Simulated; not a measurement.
# HfMoC2: a listed cell, distorted in several ways

Aim: see how energy, forces, stress and gap of HfMoC2 answer to moves of single atoms, further strains and shifts, distortions that keep the symmetry. Nothing is relaxed unless a step says so.

Computed with an electronic-structure code (DFT PBEsol, scalar-relativistic, plane waves, PAW, unless a step's input says otherwise).

**1. Starting point**

The structure is tetragonal, space group P4/mmm (No. 123). Conventional cell: a = 3.191 Å, b = 3.191 Å, c = 4.485 Å, α = 90.00°, β = 90.00°, γ = 90.00°. Hf (site symmetry 4/mmm) is surrounded by 6 C at 2.24 to 2.26 Å. Mo (site symmetry 4/mmm) is surrounded by 6 C at 2.24 to 2.26 Å. C (site symmetry 4/mmm) is surrounded by 2 Hf at 2.24 Å and 4 Mo at 2.26 Å. C (site symmetry 4/mmm) is surrounded by 2 Mo at 2.24 Å and 4 Hf at 2.26 Å.

As a file:

```xyz
4
Lattice="3.1914 0.0000 0.0000 0.0000 3.1914 0.0000 0.0000 0.0000 4.4852" Properties=species:S:1:pos:R:3 pbc="T T T"
Hf    0.0000    0.0000    4.4852
Mo    1.5957    1.5957    2.2426
C     0.0000    0.0000    2.2426
C     1.5957    1.5957    0.0000
```

The structure comes from the Materials Project (structure only).

**2. A distortion of lower symmetry**

The change: strain xx, yy, zz, yz, xz, xy = +2.0, +2.0, -2.6, +6.0, +6.0, +1.8 %; atoms moved by 0.15 Å root mean square, at most 0.19 Å.

File input.yaml:

```yaml
crystal:
  lattice:
    - [3.2547727465, 0.0567115867, 0.19148538]
    - [0.0567115867, 3.2547727465, 0.19148538]
    - [0.26910984, 0.26910984, 4.3663968573]
  atoms:
    - { symbol: Hf, position: [-0.0392452962, -0.0392452962, 0.0175571895] }
    - { symbol: Mo, position: [0.5122996308, 0.5122996308, 0.5276254905] }
    - { symbol: C, position: [0.0104600938, 0.0104600938, 0.4655145791] }
    - { symbol: C, position: [0.5164855716, 0.5164855716, -0.0106972591] }
basis:
  ecutwfc: 420
kpoints:
  mp_grid: { grid: [12, 12, 8] }
hamiltonian:
  xc: pbesol
scf:
  occupations: { method: gaussian, width: 0.1 }
output:
  forces: true
  stress: true
  eigenvalues: true
  populations: true
```

On the command line:

```
$ dft run input.yaml --threads 1 --pin off --max-ram 1331MiB --backend cpu --events-out ev --progress --plain --runs-dir out
```

The log of the run, shortened:

```text
Warning: RAYON_NUM_THREADS=1 ignored (pool sized by the plan → 1); use --threads N
[...]
Pseudopotentials: kind: paw
Pseudopotential: Hf, paw, valence charge 26, recommended cutoff 420 eV (normal), Hf.paw
Pseudopotential: Mo, paw, valence charge 14, recommended cutoff 420 eV (normal), Mo.paw
Pseudopotential: C, paw, valence charge 4, recommended cutoff 420 eV (normal), C.paw
Functional definition: PBEsol
[...]
Crystal: 4 atoms, lattice volume = 45.912 Å³
Basis set: ecut = 420 eV, 915 PW (Γ), exchange–correlation on 48×48×60 points (8 copies of the dense FFT grid, shifted against one another)
Bands: 29, of which v1, the nominal top of the filled ones, is band 24 counted from 1 (23 counted from 0)
Symmetry: 2 space group operations
Space group: Cm (ITA 8), of the structure as read, at distance tolerance 3.6e-5 Å
k-points: 320 of 1152 (time reversal used)
[...]
SCF iter   1: F=—  HF=-20989.044871 eV  |F-HF|=—  |Δ(HF+E_count)|=         —  Δρ=1.25e-2  dr2=7.89e-2  ethr=1.77e-3  ⟨swp⟩=5.2  Hψ=35474  notcnv=0
[...]
SCF iter   7: F=-20989.027564 eV  HF=-20989.027564 eV  |F-HF|=3.84e-8  |Δ(HF+E_count)|=   5.38e-7  Δρ=7.48e-6  dr2=5.38e-8  ethr=2.08e-10  ⟨swp⟩=5.2  Hψ=44244  notcnv=0
[...]
SCF converged after 7 iterations
Free energy (F): -20989.027564 eV
[...]
E sigma→0 (E₀):  -20989.021145 eV
Entropy (-TS):   -0.012839 eV (-3.210 meV/atom)
Fermi energy:    20.253548 eV
[...]
--- Forces (eV/Å), atoms counted from 1 ---
  atom   1  Hf     1.64769273     1.64769273    -3.56130567
  atom   2  Mo    -0.44289235    -0.44289235    -1.27443862
  atom   3  C      0.05509869     0.05509869     4.04800443
  atom   4  C     -1.25989658    -1.25989658     0.78795607
[...]
--- Stress (GPa, compression-positive) ---
       -8.493380       5.441186     -12.208803
        5.441186      -8.493380     -12.208803
      -12.208805     -12.208805      19.369712
  P = ⅓ Tr σ = 0.7943 GPa (7.943 kbar)
--- Band table (eV; the first three rows and the last of 320) ---
[...]
--- Löwdin populations: 4 sites ---
  site symbol       q [e]
     0     Hf     25.3980
     1     Mo     13.3074
     2      C      4.5829
     3      C      4.6183
  spilling = 0.001944 (of n_electrons = 48.000000)
```

Run time: 97 s. Hardware: 1 thread of an x86-64 CPU, shared host; peak memory 0.66 GiB.

Per atom:

```tsv
atom	Löwdin electrons
Hf1	25.40
Mo2	13.31
C3	4.58
C4	4.62
```

**3. A change within the space group**

The change: strain xx, yy, zz, yz, xz, xy = -1.7, -1.7, +7.3, +0.0, +0.0, +0.0 %.

File input.yaml:

```yaml
crystal:
  lattice:
    - [3.1386368636, 0.0, 0.0]
    - [0.0, 3.1386368636, 0.0]
    - [0.0, 0.0, 4.8146441474]
  atoms:
    - { symbol: Hf, position: [0.0, 0.0, 0.0] }
    - { symbol: Mo, position: [0.5, 0.5, 0.5] }
    - { symbol: C, position: [0.0, 0.0, 0.5] }
    - { symbol: C, position: [0.5, 0.5, 0.0] }
basis:
  ecutwfc: 420
kpoints:
  mp_grid: { grid: [14, 14, 10] }
hamiltonian:
  xc: pbesol
scf:
  occupations: { method: gaussian, width: 0.1 }
output:
  forces: true
  stress: true
  eigenvalues: true
  write_density: true
  write_potential: true
  elf: true
  volumetric_format: npy
```

On the command line:

```
$ dft run input.yaml --threads 1 --pin off --max-ram 1331MiB --backend cpu --events-out ev --progress --plain --runs-dir out
```

The log of the run:

```text
Warning: RAYON_NUM_THREADS=1 ignored (pool sized by the plan → 1); use --threads N
Engine: dft, x86_64-unknown-linux-gnu
[... 5 set-up lines as earlier in the session ...]
  exchange = pbesol_x
  correlation = pbesol_c
Crystal: 4 atoms, lattice volume = 47.429 Å³
Basis set: ecut = 420 eV, 921 PW (Γ), exchange–correlation on 48×48×72 points (8 copies of the dense FFT grid, shifted against one another)
Bands: 29, of which v1, the nominal top of the filled ones, is band 24 counted from 1 (23 counted from 0)
Symmetry: 16 space group operations
Space group: P4/mmm (ITA 123), of the structure as read, at distance tolerance 3.6e-5 Å
k-points: 216 of 1960
Non-local potential: Hf, projectors of the file, l = 0: 3, l = 1: 2, l = 2: 2, l = 3: 3
Non-local potential: Mo, projectors of the file, l = 0: 3, l = 1: 2, l = 2: 2, l = 3: 1
Non-local potential: C, projectors of the file, l = 0: 2, l = 1: 2, l = 2: 1
PAW form: soft (Blöchl's): semilocal exchange-correlation on the pseudo side does not see the compensation charge
PAW frozen core: Hf, regenerated for the run's functional, and the local potential with it (the file was generated under x = pbe(κ = 0.804, μ = 0.2195149727645171), c = pbe(β = 0.06672455060314922))
PAW frozen core: Mo, regenerated for the run's functional, and the local potential with it (the file was generated under x = pbe(κ = 0.804, μ = 0.2195149727645171), c = pbe(β = 0.06672455060314922))
PAW frozen core: C, regenerated for the run's functional, and the local potential with it (the file was generated under x = pbe(κ = 0.804, μ = 0.2195149727645171), c = pbe(β = 0.06672455060314922))
PAW one-centre angular grid: Hf, 590 points (default); XC on 64 Gauss nodes
PAW one-centre angular grid: Mo, 590 points (default); XC on 64 Gauss nodes
PAW one-centre angular grid: C, 110 points (default); XC on 64 Gauss nodes
Initial density: superposition of atomic densities (neutral atoms: chi_scale 0, normalization atom), corrected by the library's trained network
Initial wavefunctions: pseudopotential atomic-orbital guess
Functional: x = pbesol(κ = 0.804, μ = 0.12345679012345678), c = pbesol(β = 0.046)
SCF iter   1: F=—  HF=-20990.163957 eV  |F-HF|=—  |Δ(HF+E_count)|=         —  Δρ=8.43e-3  dr2=4.45e-2  ethr=1.77e-3  ⟨swp⟩=5.1  Hψ=23899  notcnv=0
preconditioner: auto → Kerker (q_TF=auto, 2.734 Å⁻¹)  [metal: Δε(μ)=0.012 eV  Ē_g=13.776 eV  σ=0.100 eV  W_gap=0.07  n_scr=16 (ndim 8)  ℏωp=33.2 eV  f_vac=0.000  D(μ)=1.84/eV (n_scr^D=16)]
SCF iter   2: F=—  HF=-20990.156888 eV  |F-HF|=—  |Δ(HF+E_count)|=   7.07e-3  Δρ=4.42e-3  dr2=1.40e-2  ethr=9.27e-5  ⟨swp⟩=1.2  Hψ=8052  notcnv=0  defer=2
SCF iter   3: F=—  HF=-20990.153884 eV  |F-HF|=—  |Δ(HF+E_count)|=   3.00e-3  Δρ=7.51e-4  dr2=4.07e-4  ethr=2.92e-5  ⟨swp⟩=2.0  Hψ=8689  notcnv=0  defer=3
SCF iter   4: F=—  HF=-20990.153715 eV  |F-HF|=—  |Δ(HF+E_count)|=   1.69e-4  Δρ=4.17e-4  dr2=1.92e-4  ethr=8.48e-7  ⟨swp⟩=2.0  Hψ=9723  notcnv=0  defer=3
SCF iter   5: F=—  HF=-20990.153661 eV  |F-HF|=—  |Δ(HF+E_count)|=   5.45e-5  Δρ=1.61e-4  dr2=2.82e-5  ethr=4.00e-7  ⟨swp⟩=2.2  Hψ=9213  notcnv=0  defer=3
SCF iter   6: F=—  HF=-20990.153637 eV  |F-HF|=—  |Δ(HF+E_count)|=   2.34e-5  Δρ=3.17e-5  dr2=1.32e-6  ethr=5.88e-8  ⟨swp⟩=2.0  Hψ=9617  notcnv=0  defer=3
SCF iter   7: F=-20990.153637 eV  HF=-20990.153637 eV  |F-HF|=1.49e-8  |Δ(HF+E_count)|=   2.61e-7  Δρ=4.95e-6  dr2=2.13e-8  ethr=2.08e-10  ⟨swp⟩=8.1  Hψ=43367  notcnv=0
SCF 1 converged in 7 iterations: F = -20990.153637 eV  dr2 = 2.13e-8
SCF converged after 7 iterations
Free energy (F): -20990.153637 eV
Harris-Foulkes:  -20990.153637 eV  (|F-HF|=1.49e-8)
Internal energy: -20990.144864 eV  (E = F + TS)
E sigma→0 (E₀):  -20990.149251 eV
Entropy (-TS):   -0.008773 eV (-2.193 meV/atom)
Fermi energy:    19.502155 eV
--- Per-component energies (eV) ---
  E_band       = 39.389321
  E_kinetic    = 1036.835131
  E_local      = -6333.218253  (includes V_loc(G=0)·N_el)
  E_nonlocal   = -1041.399499
  E_hartree    = 2864.233241
  E_xc         = -575.399086
  E_vxc        = -613.059761  (∫ρ·V_xc dr)
  E_paw        = -10140.667205  (= ΣΔE_a)
  E_vpaw       = 1261.767467  (= ΣTr[D̂ρ^β])
  E_aug_tail   = 0.000045  (compensation charges beyond the density's cutoff)
  E_ewald      = -6802.031831
  E_core_change = 1.502592  (= ΣΔE_core)
  E_smearing   = -0.008773  (= −TS)
  E_closure    = -0.000000  (closes the sum)
  Σ components = -20990.153637   (vs F -20990.153637, Δ=0.00e0)
--- Forces (eV/Å), atoms counted from 1 ---
  atom   1  Hf    -0.00000000    -0.00000000     0.00000000
  atom   2  Mo     0.00000000     0.00000000     0.00000000
  atom   3  C     -0.00000000     0.00000000     0.00000000
  atom   4  C      0.00000000    -0.00000000     0.00000000
  max |Σ_I F_I| component: 4.99e-29 eV/Å
--- Stress (GPa, compression-positive) ---
       -3.681179       0.000000       0.000000
        0.000000      -3.681179       0.000000
        0.000000       0.000000     -34.414534
  P = ⅓ Tr σ = -13.9256 GPa (-139.256 kbar)
--- Band table (eV; the first three rows and the last of 216) ---
  k-point 0: bands = ["-42.3950", "-41.9192", "-16.4166", "-16.3908", "-16.3908", "-10.8413", "-10.4458", "-10.4458", "6.2461", "7.9296", "8.0870", "8.1184", "8.1184", "8.1294", "8.1666", "8.1893", "8.1893", "15.2720", "15.6397", "18.5280", "18.5280", "18.6358", "18.6358", "18.7779", "19.3127", "19.3253", "19.4780", "19.9862", "19.9862"]
  k-point 1: bands = ["-42.3949", "-41.9193", "-16.4161", "-16.3908", "-16.3908", "-10.8438", "-10.4459", "-10.4459", "6.3101", "7.9147", "8.1046", "8.1186", "8.1186", "8.1292", "8.1665", "8.1892", "8.1892", "15.1518", "15.6647", "18.1655", "18.4579", "18.4579", "18.6034", "18.6034", "18.7222", "19.3171", "20.1213", "20.1213", "20.6642"]
  k-point 2: bands = ["-42.3945", "-41.9197", "-16.4148", "-16.3906", "-16.3906", "-10.8504", "-10.4463", "-10.4463", "6.4934", "7.8763", "8.1190", "8.1190", "8.1288", "8.1372", "8.1665", "8.1890", "8.1890", "14.8720", "15.7338", "17.0283", "18.3155", "18.3155", "18.5183", "18.5183", "18.5746", "19.3289", "20.4443", "20.4443", "21.8559"]
  k-point 215: bands = ["-42.3487", "-41.8692", "-16.6401", "-16.6401", "-16.3553", "-10.9245", "-10.9245", "-10.7495", "7.8940", "8.1010", "8.1010", "8.1190", "8.1735", "8.2113", "8.2113", "8.4873", "8.7423", "15.5493", "15.5877", "15.5877", "15.7937", "15.8456", "15.8456", "20.0903", "20.0903", "21.1554", "21.6809", "21.6809", "22.9299"]
```

Run time: 43 s. Hardware: 1 thread of an x86-64 CPU, shared host; peak memory 0.52 GiB.

Density in a lattice plane of the grid's cell (edges 3.14 and 4.81 Å, at 0.000 of the third edge), which holds Hf and C.

Values in e/Å³, 12 rows by 8 columns:
```
17.89  9.20  1.41  0.26  0.20  0.26  1.41  9.20
 2.57  1.40  0.34  0.16  0.14  0.16  0.34  1.40
 0.41  0.32  0.19  0.14  0.12  0.14  0.19  0.32
 0.69  0.54  0.31  0.19  0.15  0.19  0.31  0.54
 1.46  1.18  0.56  0.27  0.21  0.27  0.56  1.18
 1.63  1.57  0.73  0.33  0.24  0.33  0.73  1.57
 1.46  1.18  0.56  0.27  0.21  0.27  0.56  1.18
 0.69  0.54  0.31  0.19  0.15  0.19  0.31  0.54
 0.41  0.32  0.19  0.14  0.12  0.14  0.19  0.32
 2.57  1.40  0.34  0.16  0.14  0.16  0.34  1.40
17.89  9.20  1.41  0.26  0.20  0.26  1.41  9.20
35.47 18.28  2.64  0.34  0.24  0.34  2.64 18.28
```
Columns run along the first of these edges and rows up along the second, over one cell in 8 and 12 even steps from the bottom left corner. Atoms in the plane (fractional): Hf at (0.00, 0.00), C at (0.00, 0.50).

ELF in the same plane.

Values, 12 rows by 8 columns:
```
0.85 0.81 0.41 0.11 0.23 0.11 0.41 0.81
0.59 0.42 0.11 0.10 0.17 0.10 0.11 0.42
0.22 0.20 0.17 0.16 0.15 0.16 0.17 0.20
0.72 0.70 0.55 0.29 0.18 0.29 0.55 0.70
0.47 0.71 0.73 0.40 0.24 0.40 0.73 0.71
0.02 0.53 0.77 0.45 0.26 0.45 0.77 0.53
0.47 0.71 0.73 0.40 0.24 0.40 0.73 0.71
0.72 0.70 0.55 0.29 0.18 0.29 0.55 0.70
0.22 0.20 0.17 0.16 0.15 0.16 0.17 0.20
0.59 0.42 0.11 0.10 0.17 0.10 0.11 0.42
0.85 0.81 0.41 0.11 0.23 0.11 0.41 0.81
0.75 0.84 0.58 0.13 0.25 0.13 0.58 0.84
```
Columns run along the first of these edges and rows up along the second, over one cell in 8 and 12 even steps from the bottom left corner. Atoms in the plane (fractional): Hf at (0.00, 0.00), C at (0.00, 0.50).

Both are smooth fields of the valence electrons: close to the nuclei they are not physical.

Maxima of ELF outside the ion cores: 0.81 beside C, off the lines to its neighbours, 0.8 Å from C; 0.78 in the shell around C, 0.7 Å from C.

**4. One atom moved**

Against the listed cell: atom 2 (Mo) moved by 0.23 Å.

File input.yaml:

```yaml
crystal:
  lattice:
    - [3.191423, 0.0, 0.0]
    - [0.0, 3.191423, 0.0]
    - [0.0, 0.0, 4.485164]
  atoms:
    - { symbol: Hf, position: [0.0, 0.0, 0.0] }
    - { symbol: Mo, position: [0.4982672306, 0.5454875458, 0.5383085212] }
    - { symbol: C, position: [0.0, 0.0, 0.5] }
    - { symbol: C, position: [0.5, 0.5, 0.0] }
basis:
  ecutwfc: 420
kpoints:
  mp_grid: { grid: [12, 12, 8] }
hamiltonian:
  xc: pbesol
scf:
  occupations: { method: gaussian, width: 0.1 }
output:
  forces: true
  stress: true
  eigenvalues: true
```

On the command line:

```
$ dft run input.yaml --threads 1 --pin off --max-ram 1331MiB --backend cpu --events-out ev --progress --plain --runs-dir out
```

The log of the run, shortened:

```text
Warning: RAYON_NUM_THREADS=1 ignored (pool sized by the plan → 1); use --threads N
[...]
[... 5 set-up lines as earlier in the session ...]
[...]
Crystal: 4 atoms, lattice volume = 45.682 Å³
Basis set: ecut = 420 eV, 903 PW (Γ), exchange–correlation on 48×48×60 points (8 copies of the dense FFT grid, shifted against one another)
Bands: 29, of which v1, the nominal top of the filled ones, is band 24 counted from 1 (23 counted from 0)
Symmetry: 1 space group operations
Space group: P1 (ITA 1), of the structure as read, at distance tolerance 3.6e-5 Å
k-points: 580 of 1152 (time reversal used)
[...]
SCF iter   1: F=—  HF=-20990.331488 eV  |F-HF|=—  |Δ(HF+E_count)|=         —  Δρ=1.07e-2  dr2=8.90e-2  ethr=1.77e-3  ⟨swp⟩=5.1  Hψ=64718  notcnv=0
[...]
SCF iter   7: F=-20990.312682 eV  HF=-20990.312682 eV  |F-HF|=3.10e-8  |Δ(HF+E_count)|=   1.31e-7  Δρ=8.25e-6  dr2=2.90e-8  ethr=2.08e-10  ⟨swp⟩=7.2  Hψ=71939  notcnv=0
[...]
SCF converged after 7 iterations
Free energy (F): -20990.312682 eV
[...]
E sigma→0 (E₀):  -20990.308827 eV
Entropy (-TS):   -0.007710 eV (-1.927 meV/atom)
Fermi energy:    20.392184 eV
[...]
--- Forces (eV/Å), atoms counted from 1 ---
  atom   1  Hf    -0.01871261     0.44026704     0.88977246
  atom   2  Mo     0.03655469    -0.93372226    -2.40387620
  atom   3  C     -0.00075830     0.08885742     0.87866696
  atom   4  C     -0.01708274     0.40457026     0.63560427
[...]
--- Stress (GPa, compression-positive) ---
       -5.437777      -0.127600      -0.083191
       -0.127600      -6.598392       1.939576
       -0.083191       1.939576      -1.600715
  P = ⅓ Tr σ = -4.5456 GPa (-45.456 kbar)
--- Band table (eV; the first three rows and the last of 580) ---
[...]
```

Wall time 2.1 min (1 thread of an x86-64 CPU, shared host); peak memory 0.92 GiB.

Sizes of the forces (eV/Å): Hf1 0.99, Mo2 2.58, C3 0.88, C4 0.75.

**5. Results**

```
step                             case  energy (meV/atom)  pressure (GPa)  largest force (eV/Å)  gap on the mesh (eV)
   2   a distortion of lower symmetry               +0.0             0.8                  4.26                  0.00
   3  a change within the space group            -282.0*           -13.9                  0.00                  0.00
   4                   one atom moved             -321.9            -4.5                  2.58                  0.00
```

Energies are counted from step 2, with the smearing taken to zero; a star marks another k mesh, which can shift energies by itself, so starred rows don't rank against the others. A gap of 0.00 means none on the mesh at this level.

Among the distorted cells of the listed formula and level the largest force, 4.26 eV/Å, acts on Hf1 in step 2. The distorted cells of the listed formula and level show no gap on the mesh. Spin-orbit coupling is left out for Hf.
